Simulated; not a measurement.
**1x4x4 MgO rock-salt block (Mg8O8): one molecule under many settings**

Aim: run 1x4x4 MgO rock-salt block (Mg8O8) under a spread of inputs, and see what each costs and gives.

Program: an electronic-structure code, Gaussian basis. Level of theory: the settings change from run to run. These are calculated values, not measurements.

5 further runs of the same task are left out: 5 that didn't finish.

## Step 1: The geometry

An earlier PBE-D4/def2-SVP relaxation fixed the geometry.

16 atoms, charge 0, spin multiplicity 1.

Atoms are counted from 1 here; the program's logs count them from 0.

Bond lengths: Mg1–O2 1.854 Å, Mg1–O5 1.853 Å, O2–Mg3 1.941 Å, O2–Mg6 2.107 Å, Mg3–O4 1.890 Å, Mg3–O7 2.034 Å, O4–Mg8 1.890 Å, O5–Mg6 2.100 Å, O5–Mg9 1.939 Å, Mg6–O7 1.971 Å, Mg6–O10 1.977 Å, O7–Mg8 2.036 Å, O7–Mg11 1.969 Å, Mg8–O12 1.941 Å, Mg9–O10 2.041 Å, Mg9–O13 1.888 Å, O10–Mg11 1.978 Å, O10–Mg14 2.040 Å and more. Angles: O2–Mg1–O5 103.3°, Mg1–O2–Mg3 158.7°, Mg1–O2–Mg6 84.5°, Mg3–O2–Mg6 89.4°, O2–Mg3–O4 166.2°, O2–Mg3–O7 91.3°, O4–Mg3–O7 93.6°, Mg3–O4–Mg8 90.3°, Mg1–O5–Mg6 84.7°, Mg1–O5–Mg9 162.2°, Mg6–O5–Mg9 89.3°, O2–Mg6–O5 87.5°, O2–Mg6–O7 88.4°, O2–Mg6–O10 166.5°, O5–Mg6–O7 162.6°, O5–Mg6–O10 88.9°, O7–Mg6–O10 91.2°, Mg3–O7–Mg6 90.7° and more.

## Step 2: PBE0/STO-3G

Options: a point charge of 2.00 e beside it, D3(BJ) with three-body dispersion.

Contents of in.yaml:

```yaml
crystal:
  periodic: [false, false, false]
  atoms:
    - {symbol: Mg, position_ang: [0.467703, -2.711708, -2.692841]}
    - {symbol: O, position_ang: [-0.027152, -2.996133, -0.928405]}
    - {symbol: Mg, position_ang: [0.052529, -2.905895, 1.009158]}
    - {symbol: O, position_ang: [0.578549, -2.831514, 2.823262]}
    - {symbol: O, position_ang: [0.049521, -0.927707, -2.971179]}
    - {symbol: Mg, position_ang: [-0.603343, -0.970513, -0.975959]}
    - {symbol: O, position_ang: [-0.627048, -0.988441, 0.994321]}
    - {symbol: Mg, position_ang: [0.090814, -1.006642, 2.899362]}
    - {symbol: Mg, position_ang: [0.080475, 1.009796, -2.892925]}
    - {symbol: O, position_ang: [-0.684085, 1.004605, -1.000314]}
    - {symbol: Mg, position_ang: [-0.592176, 0.979885, 0.975587]}
    - {symbol: O, position_ang: [0.031189, 0.931282, 2.987788]}
    - {symbol: O, position_ang: [0.598457, 2.823174, -2.809137]}
    - {symbol: Mg, position_ang: [0.047056, 2.908846, -1.005454]}
    - {symbol: O, position_ang: [0.013453, 2.987071, 0.932250]}
    - {symbol: Mg, position_ang: [0.476958, 2.707997, 2.705886]}
basis:
  gaussian: {orbitals: STO-3G, point_charges: [{charge: 2.00, position_ang: [4.873, -0.999, 0.422]}]}
hamiltonian: {xc: {name: PBE0}, dispersion: d3bjatm}
scf: {omitted_lower_state_checks: [starts]}
output: {forces: true}
```

Started as:

```bash
dft run in.yaml --threads 4 --pin off --events-out ev --progress --plain --max-ram 6963MiB
```

Output:

```text
Functional definition: PBE0
  name "PBE0"
  cite "Adamo & Barone, J. Chem. Phys. 110, 6158 (1999) doi:10.1063/1.478522"
  cite "Perdew, Burke & Ernzerhof, Phys. Rev. Lett. 77, 3865 (1996) doi:10.1103/PhysRevLett.77.3865"
  parent pbe
  parameter a = 0.25
  parameter kappa = 0.804
  parameter beta = 0.06672455060314922
  exchange = (1 - a)*pbe_x(kappa = kappa, mu = beta*pi^2/3) + a*exact_x
  correlation = pbe_c(beta = beta)
these checks for a lower state are left out or cut short: starts
1270 factors; integrals over basis functions are off by at most 3.0e-4 eV
mean field evaluation 1: about -59102.1775 eV, gradient 9.6e1 eV
mean field evaluation 2: about -58862.7170 eV, gradient 2.6e2 eV
mean field evaluation 4: about -59136.3134 eV, gradient 1.1e1 eV
mean field evaluation 8: about -59136.8514 eV, gradient 2.7e-1 eV
mean field evaluation 16: about -59137.9965 eV, gradient 6.7e-3 eV
mean field -59137.99647747 eV, -2173.2812853732 hartree, gradient 3.3e-5 eV, S^2 0.000000; 0 other end points of the search recorded, 0 dependent functions left out
the calculation of the forces begins
reference -59137.99650474 eV, -2173.2812863755 hartree; 80, 80 occupied and 32, 32 virtual orbitals, 1270 factors
Total energy: -59138.80258798 eV, -2173.3109093881 hartree
Atom 0 at     0.467703    -2.711708    -2.692841 Å, force    -1.641744     2.514787     2.258535 eV/Å
Atom 1 at    -0.027152    -2.996133    -0.928405 Å, force     0.393914     2.216676    -0.186533 eV/Å
Atom 2 at     0.052529    -2.905895     1.009158 Å, force    -0.527004     2.556083     0.082655 eV/Å
Atom 3 at     0.578549    -2.831514     2.823262 Å, force    -0.274677     1.771757    -1.854181 eV/Å
Atom 4 at     0.049521    -0.927707    -2.971179 Å, force     0.094021    -0.498183     2.345408 eV/Å
Atom 5 at    -0.603343    -0.970513    -0.975959 Å, force     1.241054     0.065099    -0.155913 eV/Å
Atom 6 at    -0.627048    -0.988441     0.994321 Å, force     1.286029     0.113434    -0.245489 eV/Å
Atom 7 at     0.090814    -1.006642     2.899362 Å, force    -0.565532     0.059159    -2.473529 eV/Å
Atom 8 at     0.080475     1.009796    -2.892925 Å, force    -0.320945     0.292662     2.444850 eV/Å
Atom 9 at    -0.684085     1.004605    -1.000314 Å, force     1.256017    -0.512861     0.408258 eV/Å
Atom 10 at    -0.592176     0.979885     0.975587 Å, force     1.280842     0.277446     0.031670 eV/Å
Atom 11 at     0.031189     0.931282     2.987788 Å, force     0.183436     0.115891    -2.266086 eV/Å
Atom 12 at     0.598457     2.823174    -2.809137 Å, force    -0.694829    -1.808665     1.743777 eV/Å
Atom 13 at     0.047056     2.908846    -1.005454 Å, force    -0.171711    -2.416558    -0.157397 eV/Å
Atom 14 at     0.013453     2.987071     0.932250 Å, force     0.085360    -2.357525     0.401638 eV/Å
Atom 15 at     0.476958     2.707997     2.705886 Å, force    -1.529309    -2.322405    -2.496844 eV/Å
Dipole moment:    -0.179725     0.211812    -0.062502 e Å
Checks for a lower state left out: starts
```

Run time: 5.5 s. Hardware: 4 threads of Arm Neoverse V2, shared host.

Largest force 3.758 eV/Å, dipole 1.37 D.

## Step 3: B3LYP5/STO-3G

Set apart from the defaults: charge +1, multiplicity 2, coordinates scaled by 1.05, the search for lower states set to off.

Contents of in.yaml:

```yaml
crystal:
  periodic: [false, false, false]
  atoms:
    - {symbol: Mg, position_ang: [0.491088, -2.847293, -2.827483]}
    - {symbol: O, position_ang: [-0.028509, -3.145939, -0.974825]}
    - {symbol: Mg, position_ang: [0.055155, -3.051190, 1.059615]}
    - {symbol: O, position_ang: [0.607476, -2.973090, 2.964425]}
    - {symbol: O, position_ang: [0.051997, -0.974093, -3.119737]}
    - {symbol: Mg, position_ang: [-0.633510, -1.019038, -1.024757]}
    - {symbol: O, position_ang: [-0.658401, -1.037863, 1.044037]}
    - {symbol: Mg, position_ang: [0.095354, -1.056974, 3.044330]}
    - {symbol: Mg, position_ang: [0.084499, 1.060285, -3.037571]}
    - {symbol: O, position_ang: [-0.718289, 1.054835, -1.050330]}
    - {symbol: Mg, position_ang: [-0.621784, 1.028879, 1.024367]}
    - {symbol: O, position_ang: [0.032748, 0.977846, 3.137177]}
    - {symbol: O, position_ang: [0.628380, 2.964333, -2.949594]}
    - {symbol: Mg, position_ang: [0.049409, 3.054288, -1.055727]}
    - {symbol: O, position_ang: [0.014126, 3.136424, 0.978862]}
    - {symbol: Mg, position_ang: [0.500806, 2.843397, 2.841181]}
basis:
  gaussian: {orbitals: STO-3G}
total_charge: 1
magnetization: {spin_polarized: true, initial_magnetization: 1}
hamiltonian: {xc: {name: B3LYP5}}
scf: {lower_state_search: off}
output: {forces: true}
```

Launched as before.

Output:

```text
Functional definition: B3LYP5
  name "B3LYP5"
  cite "Stephens, Devlin, Chabalowski & Frisch, J. Phys. Chem. 98, 11623 (1994) doi:10.1021/j100096a001"
  cite "Becke, Phys. Rev. A 38, 3098 (1988) doi:10.1103/PhysRevA.38.3098"
  cite "Lee, Yang & Parr, Phys. Rev. B 37, 785 (1988) doi:10.1103/PhysRevB.37.785"
  cite "Vosko, Wilk & Nusair, Can. J. Phys. 58, 1200 (1980) doi:10.1139/p80-159"
  parameter a0 = 0.2
  parameter ax = 0.72
  parameter ac = 0.81
  exchange = (1 - a0 - ax)*slater_x + ax*b88_x + a0*exact_x
  correlation = (1 - ac)*vwn5_c + ac*lyp_c
these checks for a lower state are left out or cut short: stability, starts, cluster_reference, orbital_swaps, neighbouring_geometries, increment
1265 factors; integrals over basis functions are off by at most 2.8e-4 eV
mean field evaluation 1: about -59107.2453 eV, gradient 7.5e1 eV
mean field evaluation 2: about -58546.6389 eV, gradient 2.8e2 eV
mean field evaluation 4: about -59135.7955 eV, gradient 4.4e1 eV
mean field evaluation 8: about -59152.6018 eV, gradient 7.5e0 eV
mean field evaluation 16: about -59153.6858 eV, gradient 2.4e-1 eV
mean field evaluation 32: about -59153.6866 eV, gradient 1.3e-3 eV
mean field -59153.68657036 eV, -2173.8578856518 hartree, gradient 8.1e-6 eV, S^2 0.769104; 0 other end points of the search recorded, 0 dependent functions left out
the calculation of the forces begins
reference -59153.68687825 eV, -2173.8578969667 hartree; 80, 79 occupied and 32, 33 virtual orbitals, 1265 factors
Total energy: -59153.68687825 eV, -2173.8578969667 hartree
Atom 0 at     0.491088    -2.847293    -2.827483 Å, force    -1.491262     3.414103     3.355349 eV/Å
Atom 1 at    -0.028509    -3.145939    -0.974825 Å, force    -0.165053     2.983377    -0.036098 eV/Å
Atom 2 at     0.055155    -3.051190     1.059615 Å, force    -0.046860     3.208834    -1.112113 eV/Å
Atom 3 at     0.607476    -2.973090     2.964425 Å, force    -1.373321     2.231734    -2.210294 eV/Å
Atom 4 at     0.051997    -0.974093    -3.119737 Å, force    -0.415716    -0.056792     2.991616 eV/Å
Atom 5 at    -0.633510    -1.019038    -1.024757 Å, force     2.091311    -0.105814    -0.098503 eV/Å
Atom 6 at    -0.658401    -1.037863     1.044037 Å, force     1.473532    -0.107873     0.090131 eV/Å
Atom 7 at     0.095354    -1.056974     3.044330 Å, force    -0.153067     1.110746    -3.190064 eV/Å
Atom 8 at     0.084499     1.060285    -3.037571 Å, force    -0.136316    -1.108273     3.199137 eV/Å
Atom 9 at    -0.718289     1.054835    -1.050330 Å, force     1.710241     0.047174    -0.039062 eV/Å
Atom 10 at    -0.621784     1.028879     1.024367 Å, force     2.054640     0.119295     0.088975 eV/Å
Atom 11 at     0.032748     0.977846     3.137177 Å, force    -0.307933     0.053276    -2.982882 eV/Å
Atom 12 at     0.628380     2.964333    -2.949594 Å, force    -1.437372    -2.180682     2.170987 eV/Å
Atom 13 at     0.049409     3.054288    -1.055727 Å, force    -0.015213    -3.219148     1.109175 eV/Å
Atom 14 at     0.014126     3.136424     0.978862 Å, force    -0.297711    -2.993021     0.045469 eV/Å
Atom 15 at     0.500806     2.843397     2.841181 Å, force    -1.489899    -3.396937    -3.381822 eV/Å
Dipole moment:     0.299056    -0.000019     0.003467 e Å
Checks for a lower state left out: stability, starts, cluster_reference, orbital_swaps, neighbouring_geometries, increment
```

Wall time 8 s (4 threads of Arm Neoverse V2, shared host).

Largest force 5.020 eV/Å, ⟨S²⟩ 0.769.

## Step 4: HF/cc-pVDZ

Set apart from the defaults: a point charge of -1.00 e beside it, the search for lower states set to off.

Contents of in.yaml:

```yaml
crystal:
  periodic: [false, false, false]
  atoms:
    - {symbol: Mg, position_ang: [0.467703, -2.711708, -2.692841]}
    - {symbol: O, position_ang: [-0.027152, -2.996133, -0.928405]}
    - {symbol: Mg, position_ang: [0.052529, -2.905895, 1.009158]}
    - {symbol: O, position_ang: [0.578549, -2.831514, 2.823262]}
    - {symbol: O, position_ang: [0.049521, -0.927707, -2.971179]}
    - {symbol: Mg, position_ang: [-0.603343, -0.970513, -0.975959]}
    - {symbol: O, position_ang: [-0.627048, -0.988441, 0.994321]}
    - {symbol: Mg, position_ang: [0.090814, -1.006642, 2.899362]}
    - {symbol: Mg, position_ang: [0.080475, 1.009796, -2.892925]}
    - {symbol: O, position_ang: [-0.684085, 1.004605, -1.000314]}
    - {symbol: Mg, position_ang: [-0.592176, 0.979885, 0.975587]}
    - {symbol: O, position_ang: [0.031189, 0.931282, 2.987788]}
    - {symbol: O, position_ang: [0.598457, 2.823174, -2.809137]}
    - {symbol: Mg, position_ang: [0.047056, 2.908846, -1.005454]}
    - {symbol: O, position_ang: [0.013453, 2.987071, 0.932250]}
    - {symbol: Mg, position_ang: [0.476958, 2.707997, 2.705886]}
basis:
  gaussian: {orbitals: cc-pVDZ, point_charges: [{charge: -1.00, position_ang: [3.955, -0.477, 0.560]}]}
hamiltonian: {xc: {name: HF}}
scf: {lower_state_search: off}
output: {forces: true}
```

Launched as before.

Output:

```text
Functional definition: HF
  name "HF"
  cite "Fock, Z. Phys. 61, 126 (1930) doi:10.1007/BF01340294"
  parent pbe
  exchange = exact_x
  correlation = 0
these checks for a lower state are left out or cut short: stability, starts, cluster_reference, orbital_swaps, neighbouring_geometries, increment
2328 factors; integrals over basis functions are off by at most 3.0e-4 eV
mean field evaluation 1: about -59739.7368 eV, gradient 1.2e2 eV
mean field evaluation 2: about -59741.2422 eV, gradient 1.2e2 eV
mean field evaluation 4: about -59771.4372 eV, gradient 1.2e1 eV
mean field evaluation 8: about -59772.3947 eV, gradient 2.6e0 eV
mean field evaluation 16: about -59772.4197 eV, gradient 2.1e-4 eV
mean field -59772.41965438 eV, -2196.5959070973 hartree, gradient 2.1e-6 eV, S^2 0.000000; 0 other end points of the search recorded, 0 dependent functions left out
the calculation of the forces begins
reference -59772.41965438 eV, -2196.5959070973 hartree; 80, 80 occupied and 176, 176 virtual orbitals, 2328 factors
Total energy: -59772.41965438 eV, -2196.5959070973 hartree
Atom 0 at     0.467703    -2.711708    -2.692841 Å, force    -0.027972     0.944468     1.089450 eV/Å
Atom 1 at    -0.027152    -2.996133    -0.928405 Å, force    -0.228965    -0.009175    -0.586477 eV/Å
Atom 2 at     0.052529    -2.905895     1.009158 Å, force     0.577277     0.808738     0.234769 eV/Å
Atom 3 at     0.578549    -2.831514     2.823262 Å, force    -0.879428     0.331866    -0.345586 eV/Å
Atom 4 at     0.049521    -0.927707    -2.971179 Å, force    -0.202924    -0.375182    -0.080817 eV/Å
Atom 5 at    -0.603343    -0.970513    -0.975959 Å, force     0.639294     0.080969     0.290847 eV/Å
Atom 6 at    -0.627048    -0.988441     0.994321 Å, force    -0.381104     0.053569    -0.073148 eV/Å
Atom 7 at     0.090814    -1.006642     2.899362 Å, force     0.598691    -0.213869    -0.809464 eV/Å
Atom 8 at     0.080475     1.009796    -2.892925 Å, force     0.317517     0.104808     0.784113 eV/Å
Atom 9 at    -0.684085     1.004605    -1.000314 Å, force    -0.153003     0.059285    -0.072453 eV/Å
Atom 10 at    -0.592176     0.979885     0.975587 Å, force     0.645755    -0.276631    -0.070408 eV/Å
Atom 11 at     0.031189     0.931282     2.987788 Å, force    -0.307918     0.578929     0.019721 eV/Å
Atom 12 at     0.598457     2.823174    -2.809137 Å, force    -0.605477    -0.374864     0.369502 eV/Å
Atom 13 at     0.047056     2.908846    -1.005454 Å, force     0.340691    -0.779856    -0.097067 eV/Å
Atom 14 at     0.013453     2.987071     0.932250 Å, force    -0.180292     0.085756     0.368349 eV/Å
Atom 15 at     0.476958     2.707997     2.705886 Å, force     0.000224    -1.100945    -0.950431 eV/Å
Dipole moment:     0.514748    -0.016851     0.030548 e Å
Checks for a lower state left out: stability, starts, cluster_reference, orbital_swaps, neighbouring_geometries, increment
```

Wall time 10 s (4 threads of Arm Neoverse V2, shared host); peak memory 1.1 GiB.

Largest force 1.454 eV/Å, dipole 2.48 D.

## Step 5: HF/cc-pVDZ

Set apart from the defaults: atoms shaken by 0.08 Å.

Contents of in.yaml:

```yaml
crystal:
  periodic: [false, false, false]
  atoms:
    - {symbol: Mg, position_ang: [0.342435, -2.743150, -2.604204]}
    - {symbol: O, position_ang: [0.011570, -2.921001, -0.938613]}
    - {symbol: Mg, position_ang: [-0.004714, -2.884430, 0.886130]}
    - {symbol: O, position_ang: [0.535638, -2.835208, 2.819606]}
    - {symbol: O, position_ang: [0.013821, -1.012532, -2.741566]}
    - {symbol: Mg, position_ang: [-0.730677, -0.950455, -0.875551]}
    - {symbol: O, position_ang: [-0.499009, -0.970991, 1.054510]}
    - {symbol: Mg, position_ang: [0.059795, -1.074884, 2.861226]}
    - {symbol: Mg, position_ang: [0.024657, 1.047677, -2.907457]}
    - {symbol: O, position_ang: [-0.645634, 1.071560, -0.958991]}
    - {symbol: Mg, position_ang: [-0.569316, 0.939865, 0.960924]}
    - {symbol: O, position_ang: [-0.024165, 0.971140, 3.076236]}
    - {symbol: O, position_ang: [0.691271, 2.922315, -2.861810]}
    - {symbol: Mg, position_ang: [0.040392, 2.933304, -1.100550]}
    - {symbol: O, position_ang: [-0.096607, 2.950823, 0.934330]}
    - {symbol: Mg, position_ang: [0.436505, 2.653170, 2.806296]}
basis:
  gaussian: {orbitals: cc-pVDZ}
hamiltonian: {xc: {name: HF}}
scf: {omitted_lower_state_checks: [starts]}
```

The command is unchanged.

Output:

```text
Functional definition: HF
  name "HF"
  cite "Fock, Z. Phys. 61, 126 (1930) doi:10.1007/BF01340294"
  parent pbe
  exchange = exact_x
  correlation = 0
these checks for a lower state are left out or cut short: starts
2328 factors; integrals over basis functions are off by at most 3.0e-4 eV
mean field evaluation 1: about -59737.3699 eV, gradient 1.2e2 eV
mean field evaluation 2: about -59738.9502 eV, gradient 1.3e2 eV
mean field evaluation 4: about -59769.6354 eV, gradient 1.2e1 eV
mean field evaluation 8: about -59770.5964 eV, gradient 2.6e0 eV
mean field evaluation 16: about -59770.6217 eV, gradient 1.0e-4 eV
mean field -59770.62173996 eV, -2196.5298349609 hartree, gradient 1.8e-5 eV, S^2 0.000000; 0 other end points of the search recorded, 0 dependent functions left out
reference -59770.62173996 eV, -2196.5298349609 hartree; 80, 80 occupied and 176, 176 virtual orbitals, 2328 factors
Total energy: -59770.62173996 eV, -2196.5298349609 hartree
Checks for a lower state left out: starts
```

Run time: 9 s. Hardware: 4 threads of Arm Neoverse V2, shared host; peak memory 1.3 GiB.

## Step 6: All runs side by side

```
        level  charge  multiplicity               geometry  functions  energy (eV)   time
  PBE0/STO-3G       0             1  relaxed, point charge        112   -59138.803  5.5 s
B3LYP5/STO-3G       1             2                 scaled        112   -59153.687    8 s
   HF/cc-pVDZ       0             1  relaxed, point charge        256   -59772.420   10 s
   HF/cc-pVDZ       0             1                 shaken        256   -59770.622    9 s
```

## Step 7: Summary of results

| quantity | value |
| --- | --- |
| runs | 4 |
| quickest | PBE0/STO-3G, 5.5 s |
| slowest | HF/cc-pVDZ, 10 s |

In words: The times lie within a factor of two.
